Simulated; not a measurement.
**Ga3Ni2: one candidate structure**

Aim: relax Ga3Ni2 from this start, structure listed in a database for this formula (P-3m1, No. 164), and see where it ends.

Program: an electronic-structure code. Level of theory: DFT PBE, scalar-relativistic, plane waves, PAW. These are calculated values, not measurements.

## (1) The structure to begin with

The structure is trigonal, space group P-3m1 (No. 164). Conventional cell: a = 4.011 Å, b = 4.011 Å, c = 4.865 Å, α = 90.00°, β = 90.00°, γ = 120.00°. Ga (site symmetry 3m) is surrounded by 5 Ni at 2.42 to 2.55 Å and 3 Ga at 2.69 Å. Ga (site symmetry -3m) is surrounded by 6 Ni at 2.42 Å. Ni (site symmetry 3m) has 8 Ga at 2.42 to 2.55 Å and 3 Ni at 2.70 Å as nearest neighbours.

Structure file:

```
CELL_PARAMETERS angstrom
4.01090 0.00000 0.00000
-2.00545 3.47354 0.00000
0.00000 0.00000 4.86488
ATOMIC_POSITIONS crystal
Ga 0.66667 0.33333 0.36004
Ga 0.33333 0.66667 0.63996
Ga 0.00000 0.00000 0.00000
Ni 0.66667 0.33333 0.85756
Ni 0.33333 0.66667 0.14244
```

## (2) Quick check of gap, pressure and forces

The input, input.yaml:

```yaml
crystal:
  lattice:
    - [4.0108978699, 0.0, 0.0]
    - [-2.005448935, 3.4735394473, 0.0]
    - [0.0, 0.0, 4.86488096]
  atoms:
    - { symbol: Ga, position: [0.66666667, 0.33333333, 0.36004051] }
    - { symbol: Ga, position: [0.33333333, 0.66666667, 0.63995949] }
    - { symbol: Ga, position: [0.0, 0.0, 0.0] }
    - { symbol: Ni, position: [0.66666667, 0.33333333, 0.85756033], spin: 2.0 }
    - { symbol: Ni, position: [0.33333333, 0.66666667, 0.14243967], spin: 2.0 }
basis:
  ecutwfc: 420
kpoints:
  mp_grid: { grid: [6, 6, 4] }
hamiltonian:
  xc: pbe
scf:
  occupations: { method: gaussian, width: 0.1 }
  lower_state_search: "off"
output:
  forces: true
  stress: true
  eigenvalues: true
  populations: true
magnetization:
  spin_polarized: true
```

Run with:

```bash
$ dft run input.yaml --threads 1 --pin off --max-ram 2560MiB --backend cpu --events-out ev --progress --plain --runs-dir out
```

What it wrote, shortened:

```text
Warning: RAYON_NUM_THREADS=1 ignored (pool sized by the plan → 1); use --threads N
[...]
Pseudopotentials: kind: paw
Pseudopotential: Ga, paw, valence charge 13, recommended cutoff 420 eV (normal), Ga.paw
Pseudopotential: Ni, paw, valence charge 18, recommended cutoff 420 eV (normal), Ni.paw
Functional definition: PBE
[...]
Crystal: 5 atoms, lattice volume = 67.778 Å³
Basis set: ecut = 420 eV, 1337 PW (Γ), exchange–correlation on 54×54×72 points (8 copies of the dense FFT grid, shifted against one another)
Bands: 48, of which v1, the nominal top of the filled ones, is band 38 counted from 1 (37 counted from 0)
Symmetry: 12 space group operations
Space group: P-3m1 (ITA 164), of the structure as read, at distance tolerance 4.1e-5 Å
Magnetic group: BNS 164.85 (UNI 1315), of the structure as read, at distance tolerance 4.1e-5 Å
k-points: 24 of 144
[...]
Starting moments: Σ|m| = 4 μB on 2 of 5 sites
[...]
SCF iter   1: F=—  HF=-23031.747951 eV  |F-HF|=—  |Δ(HF+E_count)|=         —  Δρ=2.08e-1 (↑6.83e-2 ↓2.08e-1)  dr2=1.63e1  dr2_m=1.14e1  M=0.194 μB ∫|m|=0.893 μB  β_m=0.30  ethr=3.10e-3  ⟨swp⟩=6.6  Hψ=8050  notcnv=0  defer=7
[...]
spin=Collinear: Kerker preconditioning applied to the charge; magnetization (m = ρ↑ − ρ↓) channel mixes plain (no charge-response kernel on spin).
[...]
spin-set hold released at iteration 2 (the charge has settled, or the pull on large starting moments outlasts its swing): the magnetisation degrees of freedom join the quasi-Newton model from the next iteration; the mixer history was flushed
[...]
WARN: the starting moments were not kept: the SCF closed with an absolute magnetisation of 2.1e-6 μB, where they sum to 4 μB in size (2 sites). That is at most 0.1 of that sum. Measured as dr2_m measures the in/out step, that magnetisation stands 2.9e-12 eV from none, at or under the [...]
SCF converged after 16 iterations
Magnetization: -0.0000 μB (37.5000 up, 37.5000 down)
Absolute magnetization: 0.0000 μB (∫|ρ↑−ρ↓|, with the PAW one-centre terms)
Spin contamination: 0.0000 ħ² per cell (⟨S²⟩ above its minimum at these occupations)
Per-site moments (μB) at R_I (Å): [(4.4464306118879485e-8, 0.9984045635605087), (4.44643056567086e-8, 0.9984045635605087), (9.752979793570624e-8, 0.9970745723431639), (-5.910751317316606e-7, 0.9970745723431639), (-5.91075132025214e-7, 0.9970745723431639)]
Free energy (F): -23030.499205 eV
[...]
E sigma→0 (E₀):  -23030.496951 eV
Entropy (-TS):   -0.004508 eV (-0.902 meV/atom)
Fermi energy:    14.474212 eV
[...]
--- Forces (eV/Å), atoms counted from 1 ---
  atom   1  Ga     0.00000000     0.00000000     0.00177128
  atom   2  Ga    -0.00000000    -0.00000000    -0.00177128
  atom   3  Ga    -0.00000000     0.00000000     0.00000000
  atom   4  Ni    -0.00000000    -0.00000000    -0.04089276
  atom   5  Ni     0.00000000     0.00000000     0.04089276
[...]
--- Stress (GPa, compression-positive) ---
        7.042477      -0.000000      -0.000000
       -0.000000       7.042477       0.000000
       -0.000000       0.000000       3.947569
  P = ⅓ Tr σ = 6.0108 GPa (60.108 kbar)
--- Band table (eV; the first three rows and the last of 48) ---
[...]
--- Löwdin populations: 5 sites ---
  site symbol       q [e]    m [muB]
     0     Ga     13.2768     0.0000
     1     Ga     13.2768     0.0000
     2     Ga     13.3631     0.0000
     3     Ni     17.4036    -0.0000
     4     Ni     17.4036    -0.0000
  spilling = 0.003679 (of n_electrons = 75.000000)
```

Run time: 15 s. Hardware: 1 thread of Arm Neoverse V2, shared host; peak memory 0.42 GiB.

Per atom:

| atom | Löwdin electrons |
| --- | --- |
| Ga1 | 13.28 |
| Ga2 | 13.28 |
| Ga3 | 13.36 |
| Ni4 | 17.40 |
| Ni5 | 17.40 |

The Löwdin counts miss 0.28 of the 75 electrons, which the atomic orbitals do not span, so they are no charges.

Read-out: pressure 6.0 GPa, largest force 0.04 eV/Å, gap on this mesh none (metal). Stress or forces are large, so a loose relaxation on a coarse mesh comes first.

## (3) A loose first relaxation

input.yaml: that of step 2 with these lines changed.

```diff
@@ -9,4 +9,4 @@
     - { symbol: Ga, position: [0.0, 0.0, 0.0] }
-    - { symbol: Ni, position: [0.66666667, 0.33333333, 0.85756033], spin: 2.0 }
-    - { symbol: Ni, position: [0.33333333, 0.66666667, 0.14243967], spin: 2.0 }
+    - { symbol: Ni, position: [0.66666667, 0.33333333, 0.85756033] }
+    - { symbol: Ni, position: [0.33333333, 0.66666667, 0.14243967] }
 basis:
@@ -24,4 +24,6 @@
   eigenvalues: true
-  populations: true
-magnetization:
-  spin_polarized: true
+relax:
+  adjacent_minimum: "off"
+  f_tol: 0.04
+  max_steps: 70
+  cell: { stress_tol: 0.4 }
```

Run with:

```bash
$ dft run input.yaml --threads 1 --pin off --max-ram 2560MiB --backend cpu --events-out ev --progress --plain --runs-dir out
```

What it wrote:

```text
Warning: RAYON_NUM_THREADS=1 ignored (pool sized by the plan → 1); use --threads N
Engine: dft, aarch64-unknown-linux-gnu
Pseudopotentials: kind: paw
Pseudopotential: Ga, paw, valence charge 13, recommended cutoff 420 eV (normal), Ga.paw
Pseudopotential: Ni, paw, valence charge 18, recommended cutoff 420 eV (normal), Ni.paw
Functional definition: PBE
  parameter kappa = 0.804
  parameter beta = 0.06672455060314922
  exchange = pbe_x(kappa = kappa, mu = beta*pi^2/3)
  correlation = pbe_c(beta = beta)
Crystal: 5 atoms, lattice volume = 67.778 Å³
Basis set: ecut = 420 eV, 1337 PW (Γ), exchange–correlation on 54×54×72 points (8 copies of the dense FFT grid, shifted against one another)
Bands: 45, of which v1, the nominal top of the filled ones, is band 38 counted from 1 (37 counted from 0)
Symmetry: 12 space group operations
Space group: P-3m1 (ITA 164), of the structure as read, at distance tolerance 4.1e-5 Å
k-points: 24 of 144
Non-local potential: Ga, projectors of the file, l = 0: 2, l = 1: 2, l = 2: 3, l = 3: 1
Non-local potential: Ni, projectors of the file, l = 0: 3, l = 1: 2, l = 2: 3, l = 3: 1
PAW form: soft (Blöchl's): semilocal exchange-correlation on the pseudo side does not see the compensation charge
PAW one-centre angular grid: Ga, 590 points (default); XC on 64 Gauss nodes
PAW one-centre angular grid: Ni, 590 points (default); XC on 64 Gauss nodes
Initial density: superposition of atomic densities (neutral atoms: chi_scale 0, normalization atom), corrected by the library's trained network
Initial wavefunctions: pseudopotential atomic-orbital guess
Functional: x = pbe(κ = 0.804, μ = 0.2195149727645171), c = pbe(β = 0.06672455060314922)
SCF iter   1: F=—  HF=-23030.500714 eV  |F-HF|=—  |Δ(HF+E_count)|=         —  Δρ=2.62e-3  dr2=5.86e-3  ethr=1.77e-3  ⟨swp⟩=6.0  Hψ=3851  notcnv=0  defer=4
preconditioner: auto → LDOS  [insulator: Δε(μ)=0.280 eV  Ē_g=13.716 eV  σ=0.100 eV  W_gap=0.79  n_scr=22 (ndim 8)  ℏωp=34.6 eV  f_vac=0.024  D(μ)=0.90/eV (n_scr^D=2)  ε∞_Penn≈7.4  β→1.0]
SCF iter   2: F=—  HF=-23030.501382 eV  |F-HF|=—  |Δ(HF+E_count)|=   6.68e-4  Δρ=1.92e-3  dr2=7.50e-3  ethr=7.81e-6  ⟨swp⟩=2.0  Hψ=2220  notcnv=0  defer=24
SCF iter   3: F=—  HF=-23030.499257 eV  |F-HF|=—  |Δ(HF+E_count)|=   2.12e-3  Δρ=6.97e-4  dr2=2.40e-4  ethr=7.81e-6  ⟨swp⟩=2.1  Hψ=1567  notcnv=0  defer=24
SCF iter   4: F=—  HF=-23030.499252 eV  |F-HF|=—  |Δ(HF+E_count)|=   5.53e-6  Δρ=8.62e-4  dr2=3.27e-4  ethr=3.21e-7  ⟨swp⟩=2.0  Hψ=1831  notcnv=0  defer=24
SCF iter   5: F=—  HF=-23030.499210 eV  |F-HF|=—  |Δ(HF+E_count)|=   4.22e-5  Δρ=2.90e-5  dr2=3.04e-7  ethr=3.21e-7  ⟨swp⟩=2.0  Hψ=1275  notcnv=0  defer=24
SCF iter   6: F=—  HF=-23030.499205 eV  |F-HF|=—  |Δ(HF+E_count)|=   4.77e-6  Δρ=1.72e-5  dr2=1.38e-7  ethr=1.33e-10  ⟨swp⟩=9.2  Hψ=5705  notcnv=0
SCF iter   7: F=-23030.499205 eV  HF=-23030.499205 eV  |F-HF|=1.72e-8  |Δ(HF+E_count)|=   6.91e-8  Δρ=6.85e-6  dr2=2.24e-8  ethr=1.33e-10  ⟨swp⟩=5.1  Hψ=3955  notcnv=0
SCF 1 converged in 7 iterations: F = -23030.499205 eV  dr2 = 2.24e-8
relax step   1: F+E_penalty+E_count = -23030.49920491 eV  Δ(F+E_penalty+E_count) = +0.000e0 eV  max|allowed force component| = 4.087e-2 eV/Å  Δτ_max = 0.0000 Å  P = +6.011 GPa  Ω = 67.778 Å³  (7 SCF iters, dr2 threshold 1.00e-7 eV, accepted)
Crystal: 5 atoms, lattice volume = 69.653 Å³
Basis set: ecut = 420 eV, 1373 PW (Γ), exchange–correlation on 54×54×72 points (8 copies of the dense FFT grid, shifted against one another)
Initial density: handed on by an earlier stage of this run
Initial wavefunctions: those handed on with the density
iter 1 solved again at ethr=4.84e-6 eV; its pass at ethr=3.10e-3 eV (dr2=3.63e-3 eV) is discarded
SCF iter   1: F=—  HF=-23030.551644 eV  |F-HF|=—  |Δ(HF+E_count)|=         —  Δρ=1.71e-3  dr2=3.66e-3  ethr=4.84e-6  ⟨swp⟩=2.0  Hψ=5809  notcnv=0
preconditioner: auto → LDOS  [insulator: Δε(μ)=0.285 eV  Ē_g=13.563 eV  σ=0.100 eV  W_gap=0.79  n_scr=22 (ndim 8)  ℏωp=34.2 eV  f_vac=0.027  D(μ)=0.92/eV (n_scr^D=2)  ε∞_Penn≈7.3  β→1.0]
SCF iter   2: F=—  HF=-23030.551159 eV  |F-HF|=—  |Δ(HF+E_count)|=   4.85e-4  Δρ=1.53e-3  dr2=2.15e-3  ethr=4.84e-6  ⟨swp⟩=2.0  Hψ=1784  notcnv=0
SCF iter   3: F=—  HF=-23030.550717 eV  |F-HF|=—  |Δ(HF+E_count)|=   4.43e-4  Δρ=8.68e-4  dr2=3.68e-4  ethr=2.87e-6  ⟨swp⟩=2.0  Hψ=1766  notcnv=0
SCF iter   4: F=—  HF=-23030.550632 eV  |F-HF|=—  |Δ(HF+E_count)|=   8.47e-5  Δρ=2.47e-4  dr2=3.04e-5  ethr=4.90e-7  ⟨swp⟩=2.0  Hψ=1780  notcnv=0
SCF iter   5: F=—  HF=-23030.550626 eV  |F-HF|=—  |Δ(HF+E_count)|=   6.65e-6  Δρ=5.34e-5  dr2=1.74e-6  ethr=4.06e-8  ⟨swp⟩=2.0  Hψ=1782  notcnv=0
SCF iter   6: F=—  HF=-23030.550626 eV  |F-HF|=—  |Δ(HF+E_count)|=   6.96e-7  Δρ=5.14e-5  dr2=1.42e-6  ethr=6.67e-10  ⟨swp⟩=5.2  Hψ=4559  notcnv=0
SCF iter   7: F=-23030.550626 eV  HF=-23030.550626 eV  |F-HF|=2.32e-7  |Δ(HF+E_count)|=   2.09e-7  Δρ=2.29e-5  dr2=2.94e-7  ethr=6.67e-10  ⟨swp⟩=3.0  Hψ=4083  notcnv=0
SCF 2 converged in 7 iterations: F = -23030.550626 eV  dr2 = 2.94e-7
relax step   2: F+E_penalty+E_count = -23030.55062621 eV  Δ(F+E_penalty+E_count) = -5.142e-2 eV  max|allowed force component| = 1.252e-2 eV/Å  Δτ_max = 0.0025 Å  P = +2.149 GPa  Ω = 69.653 Å³  energy of the carried Pulay correction = -9.122e-4 eV  (7 SCF iters, dr2 threshold 5.00e-7 eV, accepted)
Crystal: 5 atoms, lattice volume = 70.762 Å³
Basis set: ecut = 420 eV, 1385 PW (Γ), exchange–correlation on 54×54×72 points (8 copies of the dense FFT grid, shifted against one another)
iter 1 solved again at ethr=1.80e-6 eV; its pass at ethr=3.10e-3 eV (dr2=1.35e-3 eV) is discarded
SCF iter   1: F=—  HF=-23030.560196 eV  |F-HF|=—  |Δ(HF+E_count)|=         —  Δρ=1.05e-3  dr2=1.18e-3  ethr=1.80e-6  ⟨swp⟩=2.0  Hψ=5692  notcnv=0
preconditioner: auto → LDOS  [insulator: Δε(μ)=0.304 eV  Ē_g=13.466 eV  σ=0.100 eV  W_gap=0.81  n_scr=22 (ndim 8)  ℏωp=33.9 eV  f_vac=0.027  D(μ)=0.96/eV (n_scr^D=2)  ε∞_Penn≈7.3  β→1.0]
SCF iter   2: F=—  HF=-23030.560036 eV  |F-HF|=—  |Δ(HF+E_count)|=   1.61e-4  Δρ=1.07e-3  dr2=8.21e-4  ethr=1.57e-6  ⟨swp⟩=2.0  Hψ=1781  notcnv=0
SCF iter   3: F=—  HF=-23030.559915 eV  |F-HF|=—  |Δ(HF+E_count)|=   1.21e-4  Δρ=7.71e-4  dr2=2.76e-4  ethr=1.10e-6  ⟨swp⟩=2.0  Hψ=1783  notcnv=0
SCF iter   4: F=—  HF=-23030.559867 eV  |F-HF|=—  |Δ(HF+E_count)|=   4.84e-5  Δρ=9.80e-5  dr2=4.46e-6  ethr=3.69e-7  ⟨swp⟩=2.0  Hψ=1292  notcnv=0
SCF iter   5: F=-23030.559863 eV  HF=-23030.559863 eV  |F-HF|=2.50e-7  |Δ(HF+E_count)|=   3.66e-6  Δρ=1.85e-5  dr2=2.90e-7  ethr=6.67e-10  ⟨swp⟩=4.9  Hψ=5450  notcnv=0
SCF 3 converged in 5 iterations: F = -23030.559863 eV  dr2 = 2.90e-7
relax step   3: F+E_penalty+E_count = -23030.55986313 eV  Δ(F+E_penalty+E_count) = -9.237e-3 eV  max|allowed force component| = 1.261e-2 eV/Å  Δτ_max = 0.0026 Å  P = +0.184 GPa  Ω = 70.762 Å³  energy of the carried Pulay correction = -1.440e-3 eV  (5 SCF iters, dr2 threshold 5.00e-7 eV, accepted)
Basis set: ecut = 420 eV, 1385 PW (Γ), exchange–correlation on 60×60×72 points (8 copies of the dense FFT grid, shifted against one another)
Initial wavefunctions: pseudopotential atomic-orbital guess (no wavefunctions were taken with the density)
iter 1 solved again at ethr=1.13e-7 eV; its pass at ethr=3.10e-3 eV (dr2=8.46e-5 eV) is discarded
SCF iter   1: F=—  HF=-23030.557258 eV  |F-HF|=—  |Δ(HF+E_count)|=         —  Δρ=9.91e-4  dr2=1.60e-5  ethr=1.13e-7  ⟨swp⟩=3.1  Hψ=6731  notcnv=0
preconditioner: auto → LDOS  [insulator: Δε(μ)=0.309 eV  Ē_g=13.458 eV  σ=0.100 eV  W_gap=0.81  n_scr=22 (ndim 8)  ℏωp=33.9 eV  f_vac=0.025  D(μ)=0.96/eV (n_scr^D=2)  ε∞_Penn≈7.3  β→1.0]
SCF iter   2: F=—  HF=-23030.561191 eV  |F-HF|=—  |Δ(HF+E_count)|=   3.93e-3  Δρ=7.26e-5  dr2=2.32e-6  ethr=2.14e-8  ⟨swp⟩=2.0  Hψ=1793  notcnv=0
SCF iter   3: F=—  HF=-23030.561185 eV  |F-HF|=—  |Δ(HF+E_count)|=   5.28e-6  Δρ=1.22e-4  dr2=6.22e-6  ethr=3.09e-9  ⟨swp⟩=2.0  Hψ=1977  notcnv=0
SCF iter   4: F=—  HF=-23030.561184 eV  |F-HF|=—  |Δ(HF+E_count)|=   9.56e-7  Δρ=3.30e-5  dr2=4.49e-7  ethr=3.09e-9  ⟨swp⟩=2.0  Hψ=1779  notcnv=0
SCF iter   5: F=—  HF=-23030.561184 eV  |F-HF|=—  |Δ(HF+E_count)|=   2.44e-7  Δρ=2.81e-5  dr2=3.72e-7  ethr=5.98e-10  ⟨swp⟩=2.0  Hψ=1596  notcnv=0
SCF iter   6: F=-23030.561184 eV  HF=-23030.561184 eV  |F-HF|=8.04e-9  |Δ(HF+E_count)|=   3.77e-8  Δρ=2.62e-6  dr2=3.06e-9  ethr=4.27e-12  ⟨swp⟩=4.3  Hψ=5148  notcnv=0
SCF 4 converged in 6 iterations: F = -23030.561184 eV  dr2 = 3.06e-9
relax step   4: F+E_penalty+E_count = -23030.56118417 eV  Δ(F+E_penalty+E_count) = -1.321e-3 eV  max|allowed force component| = 1.291e-2 eV/Å  Δτ_max = 0.0000 Å  P = +0.175 GPa  Ω = 70.762 Å³  stress off target by 2.66e-1 GPa  SCF on the basis re-selected at this cell (its energy is not comparable with the rows above)  (6 SCF iters)
basis re-selected at this cell: Δ(F+E_penalty+E_count) = -1.321e-3 eV, ΔP = -0.009 GPa vs the last step (what re-selecting the basis moved, of the pressure what is left beyond the Pulay correction that the steps carried, after the strain that the cell walked since its last selection, with what the two solves' SCF thresholds leave and, on support functions, any second-order correction that the steps lacked; it is no measure of the basis error at this ecutwfc). The dense FFT grid was sized anew with the basis: this SCF ran on 30×30×36 points, the steps before it on 27×27×36, so part of this shift can come from that change (see relax.cell in the input reference). This SCF's stress stands 2.66e-1 GPa from its target on what of the cell is left free (relax.cell.stress_tol is 4.00e-1 GPa) and its largest allowed force component is 1.29e-2 eV/Å (relax.f_tol is 4.00e-2 eV/Å): within both
SCF converged after 6 iterations
Free energy (F): -23030.561184 eV
Harris-Foulkes:  -23030.561184 eV  (|F-HF|=8.04e-9)
Internal energy: -23030.556415 eV  (E = F + TS)
E sigma→0 (E₀):  -23030.558800 eV
Entropy (-TS):   -0.004769 eV (-0.954 meV/atom)
Fermi energy:    13.699595 eV
--- Per-component energies (eV) ---
  E_band       = -698.177542
  E_kinetic    = 918.563379
  E_local      = -13577.654255  (includes V_loc(G=0)·N_el)
  E_nonlocal   = 2549.407126
  E_hartree    = 6051.163977
  E_xc         = -378.675759
  E_vxc        = -395.279036  (∫ρ·V_xc dr)
  E_paw        = -9231.935982  (= ΣΔE_a)
  E_vpaw       = -2295.548457  (= ΣTr[D̂ρ^β])
  E_aug_tail   = 0.000813  (compensation charges beyond the density's cutoff)
  E_ewald      = -9361.425714
  E_smearing   = -0.004769  (= −TS)
  E_closure    = -0.000000  (closes the sum)
  Σ components = -23030.561184   (vs F -23030.561184, Δ=0.00e0)
--- Forces (eV/Å), atoms counted from 1 ---
  atom   1  Ga     0.00000000     0.00000000     0.00676153
  atom   2  Ga    -0.00000000    -0.00000000    -0.00676153
  atom   3  Ga    -0.00000000    -0.00000000     0.00000000
  atom   4  Ni    -0.00000000     0.00000000     0.01290879
  atom   5  Ni     0.00000000    -0.00000000    -0.01290879
  max |Σ_I F_I| component: 1.85e-17 eV/Å
--- Stress (GPa, compression-positive) ---
        0.265961      -0.000000       0.000000
       -0.000000       0.265961      -0.000000
        0.000000       0.000000      -0.008156
  P = ⅓ Tr σ = 0.1746 GPa (1.746 kbar)
--- Band table (eV; the first three rows and the last of 24) ---
  k-point 0: bands = ["-89.6728", "-89.6683", "-50.1431", "-50.1313", "-50.0665", "-50.0665", "-50.0469", "-50.0469", "-1.4757", "-1.4757", "-1.3559", "-1.3233", "-1.3131", "-1.3131", "-1.3001", "-1.3001", "-1.1797", "-1.1797", "-1.1258", "-1.0867", "-1.0867", "-1.0607", "-1.0607", "2.2042", "7.8101", "7.8541", "10.1415", "10.1415", "10.9543", "10.9543", "11.6249", "11.6249", "12.0948", "12.0948", "12.2626", "12.5705", "14.8970", "14.8970", "16.4147", "16.4201", "16.7173", "16.7173", "19.6807", "19.8944", "19.8944"]
  k-point 1: bands = ["-89.6728", "-89.6683", "-50.1431", "-50.1314", "-50.0665", "-50.0665", "-50.0469", "-50.0469", "-1.4465", "-1.4465", "-1.3756", "-1.3580", "-1.3580", "-1.2719", "-1.2525", "-1.2525", "-1.2433", "-1.2433", "-1.1296", "-1.1077", "-1.1077", "-1.0048", "-1.0048", "2.5951", "5.6749", "9.4832", "10.0532", "10.0532", "10.8907", "10.8907", "11.6599", "11.7485", "11.7485", "12.0989", "12.0989", "14.2016", "15.3541", "15.3541", "15.8257", "16.9454", "16.9454", "17.1150", "18.7457", "18.7457", "18.8361"]
  k-point 2: bands = ["-89.6728", "-89.6683", "-50.1431", "-50.1315", "-50.0665", "-50.0665", "-50.0470", "-50.0470", "-1.3825", "-1.3825", "-1.3821", "-1.3792", "-1.3792", "-1.3407", "-1.3407", "-1.2269", "-1.2111", "-1.2111", "-1.1407", "-1.1224", "-1.1224", "-0.9738", "-0.9738", "3.5393", "4.0567", "9.9728", "9.9728", "10.0519", "10.8353", "10.8353", "11.4871", "11.9383", "11.9383", "12.0188", "12.0188", "14.8571", "16.1833", "16.1833", "17.0689", "17.4014", "17.4014", "17.4073", "17.4073", "17.4991", "18.0626"]
  k-point 23: bands = ["-89.6705", "-89.6705", "-50.1386", "-50.1386", "-50.0695", "-50.0556", "-50.0556", "-50.0443", "-1.3675", "-1.3376", "-1.3376", "-1.3007", "-1.2963", "-1.2963", "-1.2569", "-1.2569", "-1.2406", "-1.1778", "-1.1757", "-1.1757", "-1.1372", "-1.1372", "-1.0919", "6.7533", "7.0160", "7.0160", "8.2771", "8.2771", "9.1393", "10.9642", "10.9642", "11.1654", "11.8453", "11.9175", "11.9175", "12.0951", "12.3436", "12.3436", "13.4526", "19.6515", "20.4762", "20.4762", "20.8015", "20.8015", "21.1452"]
--- Relaxed structure (3 steps of the walk, 3 accepted, 1 SCFs on fresh bases) ---
  F+E_penalty+E_count = -23030.56118417 eV   max|allowed force component| = 1.291e-2 eV/Å   (the final SCF, on the basis selected at the relaxed cell)
  cell:  # Å, volume = 70.7620 Å³
    - [4.089282844580342, 2.9431736313692805e-11, -3.0765910822317155e-18]
    - [-2.04464142231566, 3.541422826651753, 3.0765910822572807e-18]
    - [-3.731645597380826e-18, 2.1544665901680966e-18, 4.886240853477838]
  atoms:
    - { symbol: Ga, position: [0.6666666666666667, 0.3333333333333333, 0.3595919467514498] }
    - { symbol: Ga, position: [0.3333333333333333, 0.6666666666666665, 0.6404080532485502] }
    - { symbol: Ga, position: [-5.427222213150026e-34, -6.4028288265983535e-34, -3.7092061506874214e-68] }
    - { symbol: Ni, position: [0.6666666666666667, 0.3333333333333333, 0.8584021062190702] }
    - { symbol: Ni, position: [0.3333333333333333, 0.6666666666666665, 0.14159789378092974] }
```

Wall time 19 s (1 thread of Arm Neoverse V2, shared host); peak memory 0.38 GiB.

Step by step:

| step | E - E(step 1) (eV/cell) | largest force component (eV/Å) | pressure (GPa) | volume (Å³) |
| --- | --- | --- | --- | --- |
| 1 | 0.0000 | 0.0409 | 6.01 | 67.78 |
| 2 | -0.0514 | 0.0125 | 2.15 | 69.65 |
| 3 | -0.0607 | 0.0126 | 0.18 | 70.76 |
| 4 | -0.0620 | 0.0129 | 0.17 | 70.76 |

Step 1 is the start. Step 4 repeats the geometry before it on a plane-wave basis chosen anew for that cell, so its energy need not be comparable with the rows above.

|  | before | after | change |
| --- | --- | --- | --- |
| a (Å) | 4.011 | 4.089 | +2.0 % |
| b (Å) | 4.011 | 4.089 | +2.0 % |
| c (Å) | 4.865 | 4.886 | +0.4 % |
| volume (Å³/atom) | 13.56 | 14.15 | +4.4 % |
| shortest distance (Å) | 2.417 | 2.437 | +0.8 % |
| space group (0.01 Å) | P-3m1 | P-3m1 | same |

The run keeps the 12 symmetry operations of the start, so it could not have lowered the symmetry.

[end of part 1 of 2]
